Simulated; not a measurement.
**AlBH7NSi: a few dozen steps of dynamics**

Aim: follow AlBH7NSi for 50 steps at constant energy (1500 K) and see how far bonds stretch and how energy moves between motion and potential.

Program: an electronic-structure code, Gaussian basis. Level of theory: r2SCAN/def2-SVP with rVV10 dispersion. These are calculated values, not measurements.

1 further run of the same task is left out (it didn't finish).

### Step 1. The geometry

An earlier PBE0-D4 in a triple-zeta def2 set relaxation fixed the geometry.

11 atoms, charge 0, spin multiplicity 1.

Atoms are counted from 1 here; the program's logs count them from 0.

Bond lengths: N1–B2 1.387 Å, N1–H5 1.007 Å, N1–H6 1.007 Å, B2–Si3 2.016 Å, B2–H7 1.200 Å, Si3–Al4 2.450 Å, Si3–H8 1.494 Å, Si3–H9 1.498 Å, Al4–H10 1.591 Å, Al4–H11 1.592 Å. Angles: B2–N1–H5 123.6°, B2–N1–H6 123.0°, H5–N1–H6 113.4°, N1–B2–Si3 121.5°, N1–B2–H7 117.5°, Si3–B2–H7 120.9°, B2–Si3–Al4 108.5°, B2–Si3–H8 110.5°, B2–Si3–H9 111.1°, Al4–Si3–H8 109.7°, Al4–Si3–H9 109.5°, H8–Si3–H9 107.5°, Si3–Al4–H10 121.6°, Si3–Al4–H11 120.4°, H10–Al4–H11 117.9°.

As a file:

```xyz
11

N    -1.0033    1.9689    0.1003
B     0.1381    1.2755   -0.2745
Si    0.7452   -0.3708    0.7176
Al    0.1623   -2.3405   -0.6174
H    -1.5610    1.7311    0.9038
H    -1.3440    2.7753   -0.3978
H     0.7271    1.6614   -1.2463
H     2.2213   -0.3322    0.9417
H     0.0879   -0.4637    2.0602
H     1.1522   -2.9266   -1.7167
H    -1.2606   -3.0355   -0.4502
```

### Step 2. The run

Input file in.yaml:

```yaml
crystal:
  periodic: [false, false, false]
  atoms:
    - {symbol: N, position_ang: [-1.003297, 1.968948, 0.100292]}
    - {symbol: B, position_ang: [0.138120, 1.275529, -0.274533]}
    - {symbol: Si, position_ang: [0.745172, -0.370807, 0.717643]}
    - {symbol: Al, position_ang: [0.162328, -2.340465, -0.617422]}
    - {symbol: H, position_ang: [-1.560954, 1.731095, 0.903792]}
    - {symbol: H, position_ang: [-1.344046, 2.775292, -0.397779]}
    - {symbol: H, position_ang: [0.727115, 1.661393, -1.246257]}
    - {symbol: H, position_ang: [2.221348, -0.332152, 0.941669]}
    - {symbol: H, position_ang: [0.087888, -0.463745, 2.060220]}
    - {symbol: H, position_ang: [1.152226, -2.926619, -1.716686]}
    - {symbol: H, position_ang: [-1.260598, -3.035469, -0.450237]}
basis:
  gaussian: {orbitals: def2-SVP}
hamiltonian: {xc: {name: r2SCAN}, dispersion: rvv10}
md: {timestep: 0.5 fs, n_steps: 50, ensemble: nve, temperature: 1500, initial_velocities: maxwell_boltzmann, seed: 785}
```

On the command line:

```bash
$ dft run in.yaml --threads 2 --pin off --events-out ev --progress --plain --max-ram 4352MiB
```

Log:

```text
Functional definition: r2SCAN+rVV10
  name "r2SCAN+rVV10"
  cite "Furness, Kaplan, Ning, Perdew & Sun, J. Phys. Chem. Lett. 11, 8208 (2020) doi:10.1021/acs.jpclett.0c02405"
  cite "Furness, Kaplan, Ning, Perdew & Sun, J. Phys. Chem. Lett. 11, 9248 (2020) doi:10.1021/acs.jpclett.0c03077"
  cite "Vydrov & Van Voorhis, J. Chem. Phys. 133, 244103 (2010) doi:10.1063/1.3521275"
  cite "Sabatini, Gorni & de Gironcoli, Phys. Rev. B 87, 041108(R) (2013) doi:10.1103/PhysRevB.87.041108"
  cite "Ning et al., Phys. Rev. B 106, 075422 (2022) doi:10.1103/PhysRevB.106.075422"
  parent "r2scan"
  parameter k0 = 0.174
  parameter k1 = 0.065
  parameter a1 = 4.9479
  exchange = r2scan_x(k0 = k0, k1 = k1, a1 = a1)
  correlation = r2scan_c + rvv10(11.95, 0.0093)
1121 factors; their error is unknown
mean field evaluation 1: about -16737.8771 eV, gradient 5.2e1 eV
mean field evaluation 2: about -16701.4066 eV, gradient 1.1e2 eV
mean field evaluation 4: about -16744.0571 eV, gradient 4.9e0 eV
mean field evaluation 8: about -16744.1600 eV, gradient 7.7e-2 eV
mean field evaluation 16: about -16744.0918 eV, gradient 5.3e-5 eV
mean field -16744.09179586 eV, -615.3340239446 hartree, gradient 1.1e-5 eV, S^2 0.000000; 0 other end points of the search recorded, 0 dependent functions left out
the calculation of the forces begins
reference -16744.09180948 eV, -615.3340244454 hartree; 23, 23 occupied and 76, 76 virtual orbitals, 1121 factors
md step     0: t =     0.00 fs  T =  1500.0 K  F+E_penalty+E_count = -16744.09179586 eV  E_kin = 1.745010 eV  conserved = -16742.34678587 eV  (27 SCF iters)
these checks for a lower state are left out or cut short: starts, cluster_reference, orbital_swaps, neighbouring_geometries, increment
1121 factors; their error is unknown
mean field -16744.04519004 eV, -615.3323112124 hartree, gradient 1.7e-5 eV, S^2 0.000000; 0 other end points of the search recorded, 0 dependent functions left out
the calculation of the forces begins
reference -16744.04520363 eV, -615.3323117120 hartree; 23, 23 occupied and 76, 76 virtual orbitals, 1121 factors
md step     1: t =     0.50 fs  T =  1460.3 K  F+E_penalty+E_count = -16744.04519004 eV  E_kin = 1.698827 eV  conserved = -16742.34636349 eV  (29 SCF iters)
these checks for a lower state are left out or cut short: starts, cluster_reference, orbital_swaps, neighbouring_geometries, increment
1121 factors; their error is unknown
mean field evaluation 32: about -16743.9398 eV, gradient 1.8e-5 eV
mean field -16743.93975601 eV, -615.3284365832 hartree, gradient 1.8e-5 eV, S^2 0.000000; 0 other end points of the search recorded, 0 dependent functions left out
the calculation of the forces begins
reference -16743.93976957 eV, -615.3284370818 hartree; 23, 23 occupied and 76, 76 virtual orbitals, 1121 factors
md step     2: t =     1.00 fs  T =  1370.9 K  F+E_penalty+E_count = -16743.93975601 eV  E_kin = 1.594874 eV  conserved = -16742.34488193 eV  (29 SCF iters)
[... from here on, the SCF cycles and remarks between the steps are left out ...]
md step     3: t =     1.50 fs  T =  1252.4 K  F+E_penalty+E_count = -16743.79980692 eV  E_kin = 1.456950 eV  conserved = -16742.34285708 eV  (29 SCF iters)
md step     4: t =     2.00 fs  T =  1131.4 K  F+E_penalty+E_count = -16743.65736933 eV  E_kin = 1.316212 eV  conserved = -16742.34115751 eV  (29 SCF iters)
md step     5: t =     2.50 fs  T =  1030.5 K  F+E_penalty+E_count = -16743.53924910 eV  E_kin = 1.198875 eV  conserved = -16742.34037409 eV  (29 SCF iters)
md step     6: t =     3.00 fs  T =   960.7 K  F+E_penalty+E_count = -16743.45813356 eV  E_kin = 1.117646 eV  conserved = -16742.34048765 eV  (29 SCF iters)
md step     7: t =     3.50 fs  T =   921.1 K  F+E_penalty+E_count = -16743.41260735 eV  E_kin = 1.071505 eV  conserved = -16742.34110189 eV  (29 SCF iters)
md step     8: t =     4.00 fs  T =   903.5 K  F+E_penalty+E_count = -16743.39294053 eV  E_kin = 1.051088 eV  conserved = -16742.34185231 eV  (29 SCF iters)
md step     9: t =     4.50 fs  T =   897.7 K  F+E_penalty+E_count = -16743.38682147 eV  E_kin = 1.044283 eV  conserved = -16742.34253805 eV  (29 SCF iters)
md step    10: t =     5.00 fs  T =   893.7 K  F+E_penalty+E_count = -16743.38274190 eV  E_kin = 1.039693 eV  conserved = -16742.34304897 eV  (29 SCF iters)
md step    11: t =     5.50 fs  T =   884.1 K  F+E_penalty+E_count = -16743.37183523 eV  E_kin = 1.028524 eV  conserved = -16742.34331130 eV  (29 SCF iters)
md step    12: t =     6.00 fs  T =   864.5 K  F+E_penalty+E_count = -16743.34897799 eV  E_kin = 1.005667 eV  conserved = -16742.34331074 eV  (29 SCF iters)
md step    13: t =     6.50 fs  T =   833.7 K  F+E_penalty+E_count = -16743.31297548 eV  E_kin = 0.969862 eV  conserved = -16742.34311341 eV  (29 SCF iters)
md step    14: t =     7.00 fs  T =   793.2 K  F+E_penalty+E_count = -16743.26563311 eV  E_kin = 0.922804 eV  conserved = -16742.34282911 eV  (30 SCF iters)
md step    15: t =     7.50 fs  T =   745.7 K  F+E_penalty+E_count = -16743.21007450 eV  E_kin = 0.867479 eV  conserved = -16742.34259510 eV  (30 SCF iters)
md step    16: t =     8.00 fs  T =   693.2 K  F+E_penalty+E_count = -16743.14885993 eV  E_kin = 0.806379 eV  conserved = -16742.34248058 eV  (29 SCF iters)
md step    17: t =     8.50 fs  T =   636.6 K  F+E_penalty+E_count = -16743.08301940 eV  E_kin = 0.740560 eV  conserved = -16742.34245927 eV  (30 SCF iters)
md step    18: t =     9.00 fs  T =   576.1 K  F+E_penalty+E_count = -16743.01261957 eV  E_kin = 0.670236 eV  conserved = -16742.34238370 eV  (29 SCF iters)
md step    19: t =     9.50 fs  T =   513.2 K  F+E_penalty+E_count = -16742.93907727 eV  E_kin = 0.597042 eV  conserved = -16742.34203545 eV  (30 SCF iters)
md step    20: t =    10.00 fs  T =   453.0 K  F+E_penalty+E_count = -16742.86827093 eV  E_kin = 0.526958 eV  conserved = -16742.34131315 eV  (31 SCF iters)
md step    21: t =    10.50 fs  T =   405.1 K  F+E_penalty+E_count = -16742.81170571 eV  E_kin = 0.471270 eV  conserved = -16742.34043618 eV  (31 SCF iters)
md step    22: t =    11.00 fs  T =   380.7 K  F+E_penalty+E_count = -16742.78287341 eV  E_kin = 0.442942 eV  conserved = -16742.33993174 eV  (31 SCF iters)
md step    23: t =    11.50 fs  T =   386.1 K  F+E_penalty+E_count = -16742.78939275 eV  E_kin = 0.449166 eV  conserved = -16742.34022634 eV  (31 SCF iters)
md step    24: t =    12.00 fs  T =   417.5 K  F+E_penalty+E_count = -16742.82687725 eV  E_kin = 0.485672 eV  conserved = -16742.34120538 eV  (31 SCF iters)
md step    25: t =    12.50 fs  T =   462.8 K  F+E_penalty+E_count = -16742.88065065 eV  E_kin = 0.538366 eV  conserved = -16742.34228514 eV  (31 SCF iters)
md step    26: t =    13.00 fs  T =   508.3 K  F+E_penalty+E_count = -16742.93427570 eV  E_kin = 0.591362 eV  conserved = -16742.34291403 eV  (30 SCF iters)
md step    27: t =    13.50 fs  T =   545.8 K  F+E_penalty+E_count = -16742.97791223 eV  E_kin = 0.635006 eV  conserved = -16742.34290647 eV  (30 SCF iters)
md step    28: t =    14.00 fs  T =   575.1 K  F+E_penalty+E_count = -16743.01140432 eV  E_kin = 0.668980 eV  conserved = -16742.34242475 eV  (30 SCF iters)
md step    29: t =    14.50 fs  T =   601.9 K  F+E_penalty+E_count = -16743.04203182 eV  E_kin = 0.700229 eV  conserved = -16742.34180242 eV  (30 SCF iters)
md step    30: t =    15.00 fs  T =   634.4 K  F+E_penalty+E_count = -16743.07944713 eV  E_kin = 0.738058 eV  conserved = -16742.34138865 eV  (30 SCF iters)
md step    31: t =    15.50 fs  T =   678.1 K  F+E_penalty+E_count = -16743.13028338 eV  E_kin = 0.788855 eV  conserved = -16742.34142789 eV  (30 SCF iters)
md step    32: t =    16.00 fs  T =   732.7 K  F+E_penalty+E_count = -16743.19437484 eV  E_kin = 0.852408 eV  conserved = -16742.34196684 eV  (30 SCF iters)
md step    33: t =    16.50 fs  T =   791.8 K  F+E_penalty+E_count = -16743.26400336 eV  E_kin = 0.921163 eV  conserved = -16742.34284021 eV  (30 SCF iters)
md step    34: t =    17.00 fs  T =   844.6 K  F+E_penalty+E_count = -16743.32631148 eV  E_kin = 0.982535 eV  conserved = -16742.34377623 eV  (29 SCF iters)
md step    35: t =    17.50 fs  T =   879.3 K  F+E_penalty+E_count = -16743.36743278 eV  E_kin = 1.022921 eV  conserved = -16742.34451184 eV  (30 SCF iters)
md step    36: t =    18.00 fs  T =   887.0 K  F+E_penalty+E_count = -16743.37666905 eV  E_kin = 1.031834 eV  conserved = -16742.34483475 eV  (30 SCF iters)
md step    37: t =    18.50 fs  T =   864.1 K  F+E_penalty+E_count = -16743.34987952 eV  E_kin = 1.005276 eV  conserved = -16742.34460393 eV  (30 SCF iters)
md step    38: t =    19.00 fs  T =   815.0 K  F+E_penalty+E_count = -16743.29181157 eV  E_kin = 0.948067 eV  conserved = -16742.34374474 eV  (28 SCF iters)
md step    39: t =    19.50 fs  T =   751.7 K  F+E_penalty+E_count = -16743.21689725 eV  E_kin = 0.874476 eV  conserved = -16742.34242108 eV  (30 SCF iters)
md step    40: t =    20.00 fs  T =   692.1 K  F+E_penalty+E_count = -16743.14627898 eV  E_kin = 0.805142 eV  conserved = -16742.34113744 eV  (30 SCF iters)
md step    41: t =    20.50 fs  T =   652.8 K  F+E_penalty+E_count = -16743.09993823 eV  E_kin = 0.759433 eV  conserved = -16742.34050545 eV  (29 SCF iters)
md step    42: t =    21.00 fs  T =   642.0 K  F+E_penalty+E_count = -16743.08759978 eV  E_kin = 0.746839 eV  conserved = -16742.34076045 eV  (29 SCF iters)
md step    43: t =    21.50 fs  T =   656.5 K  F+E_penalty+E_count = -16743.10530816 eV  E_kin = 0.763739 eV  conserved = -16742.34156884 eV  (30 SCF iters)
md step    44: t =    22.00 fs  T =   685.9 K  F+E_penalty+E_count = -16743.14028537 eV  E_kin = 0.797896 eV  conserved = -16742.34238946 eV  (29 SCF iters)
md step    45: t =    22.50 fs  T =   718.7 K  F+E_penalty+E_count = -16743.17902656 eV  E_kin = 0.836116 eV  conserved = -16742.34291072 eV  (30 SCF iters)
md step    46: t =    23.00 fs  T =   747.2 K  F+E_penalty+E_count = -16743.21238724 eV  E_kin = 0.869281 eV  conserved = -16742.34310633 eV  (30 SCF iters)
md step    47: t =    23.50 fs  T =   767.8 K  F+E_penalty+E_count = -16743.23630348 eV  E_kin = 0.893206 eV  conserved = -16742.34309745 eV  (30 SCF iters)
md step    48: t =    24.00 fs  T =   779.7 K  F+E_penalty+E_count = -16743.25009723 eV  E_kin = 0.907079 eV  conserved = -16742.34301873 eV  (30 SCF iters)
md step    49: t =    24.50 fs  T =   783.5 K  F+E_penalty+E_count = -16743.25441954 eV  E_kin = 0.911467 eV  conserved = -16742.34295216 eV  (30 SCF iters)
these checks for a lower state are left out or cut short: starts, cluster_reference, orbital_swaps, neighbouring_geometries, increment
1121 factors; their error is unknown
mean field -16743.24983554 eV, -615.3030824739 hartree, gradient 2.1e-5 eV, S^2 0.000000; 0 other end points of the search recorded, 0 dependent functions left out
the calculation of the forces begins
reference -16743.24984928 eV, -615.3030829787 hartree; 23, 23 occupied and 76, 76 virtual orbitals, 1121 factors
1121 factors; their error is unknown
mean field evaluation 416: about -16743.3143 eV, gradient 9.6e-1 eV
mean field -16743.24983554 eV, -615.3030824739 hartree, gradient 2.2e-5 eV, S^2 0.000000; 1 other end points of the search recorded, 0 dependent functions left out
the calculation of the forces begins
reference -16743.24984928 eV, -615.3030829787 hartree; 23, 23 occupied and 76, 76 virtual orbitals, 1121 factors
md step    50: t =    25.00 fs  T =   779.6 K  F+E_penalty+E_count = -16743.24983554 eV  E_kin = 0.906888 eV  conserved = -16742.34294744 eV  (29 SCF iters)
Total energy: -16743.24984928 eV, -615.3030829787 hartree
Atom 0 at    -0.995704     1.892316     0.080404 Å, force    -2.637921     0.318507     3.289530 eV/Å
Atom 1 at     0.166598     1.313371    -0.297301 Å, force     1.454758     0.013408    -1.159277 eV/Å
Atom 2 at     0.788843    -0.242274     0.836134 Å, force     1.482926    -1.073657    -1.407090 eV/Å
Atom 3 at     0.125830    -2.440905    -0.715903 Å, force    -0.740597     0.668410     0.801794 eV/Å
Atom 4 at    -1.400343     1.739770     1.067205 Å, force     0.485919     0.154417    -2.168288 eV/Å
Atom 5 at    -1.548199     2.539984    -0.465319 Å, force     0.096529     0.305368    -0.042994 eV/Å
Atom 6 at     0.567467     1.857335    -1.344199 Å, force     0.295084    -0.936198     0.349279 eV/Å
Atom 7 at     2.388803    -0.292649     1.045314 Å, force    -1.604762     0.020322     0.093808 eV/Å
Atom 8 at    -0.044882    -0.322691     2.083102 Å, force     0.213080    -0.017692     0.094873 eV/Å
Atom 9 at     0.834534    -3.349374    -1.803292 Å, force     0.521998     0.172374    -0.034661 eV/Å
Atom 10 at    -1.425132    -2.996235    -0.632879 Å, force     0.432987     0.374740     0.183026 eV/Å
Dipole moment:    -0.316233     0.402497     0.150608 e Å
```

It took 8.4 min on 2 threads of Arm Neoverse N1, shared host.

### Step 3. Frames and traces

One row in 4; energies are counted from the first frame:

| time (fs) | T (K) | potential (meV) | conserved (meV) | Al4–H10 (Å) |
| --- | --- | --- | --- | --- |
| 0.0 | 1500 | 0.0 | 0.00 | 1.591 |
| 2.0 | 1131 | 434.4 | 5.63 | 1.464 |
| 4.0 | 904 | 698.9 | 4.93 | 1.422 |
| 6.0 | 864 | 742.8 | 3.47 | 1.498 |
| 8.0 | 693 | 942.9 | 4.30 | 1.633 |
| 10.0 | 453 | 1223.5 | 5.47 | 1.751 |
| 12.0 | 417 | 1264.9 | 5.58 | 1.810 |
| 14.0 | 575 | 1080.4 | 4.36 | 1.796 |
| 16.0 | 733 | 897.4 | 4.82 | 1.713 |
| 18.0 | 887 | 715.1 | 1.95 | 1.586 |
| 20.0 | 692 | 945.5 | 5.65 | 1.469 |
| 22.0 | 686 | 951.5 | 4.40 | 1.439 |
| 24.0 | 780 | 841.7 | 3.77 | 1.520 |

Positions (Å) and forces (eV/Å) at 25.0 fs:

```xyz
11

N    -0.996    1.892    0.080   -2.638    0.319    3.290
B     0.167    1.313   -0.297    1.455    0.013   -1.159
Si    0.789   -0.242    0.836    1.483   -1.074   -1.407
Al    0.126   -2.441   -0.716   -0.741    0.668    0.802
H    -1.400    1.740    1.067    0.486    0.154   -2.168
H    -1.548    2.540   -0.465    0.097    0.305   -0.043
H     0.567    1.857   -1.344    0.295   -0.936    0.349
H     2.389   -0.293    1.045   -1.605    0.020    0.094
H    -0.045   -0.323    2.083    0.213   -0.018    0.095
H     0.835   -3.349   -1.803    0.522    0.172   -0.035
H    -1.425   -2.996   -0.633    0.433    0.375    0.183
```

### Step 4. Results

| quantity | value |
| --- | --- |
| length | 50 steps of 0.5 fs |
| temperature, first and last frame | 1500, 780 K |
| temperature, second half | mean 711 K, from 463 to 887 K |
| swing of the potential | 1309 meV |
| largest change of the conserved energy | 6.85 meV |
| range of Al4–H10 | 1.421 to 1.813 Å |

What this shows: The temperature starts at 1500 K and ranges from 381 to 1500 K; in so small a system it swings widely. The conserved energy moves by 6.85 meV, 0.5 % of the potential's swing, so the step is short enough for this stretch. Al4–H10 swings most, by 0.39 Å; no bond breaks. A run of 25 fs gives no averages.
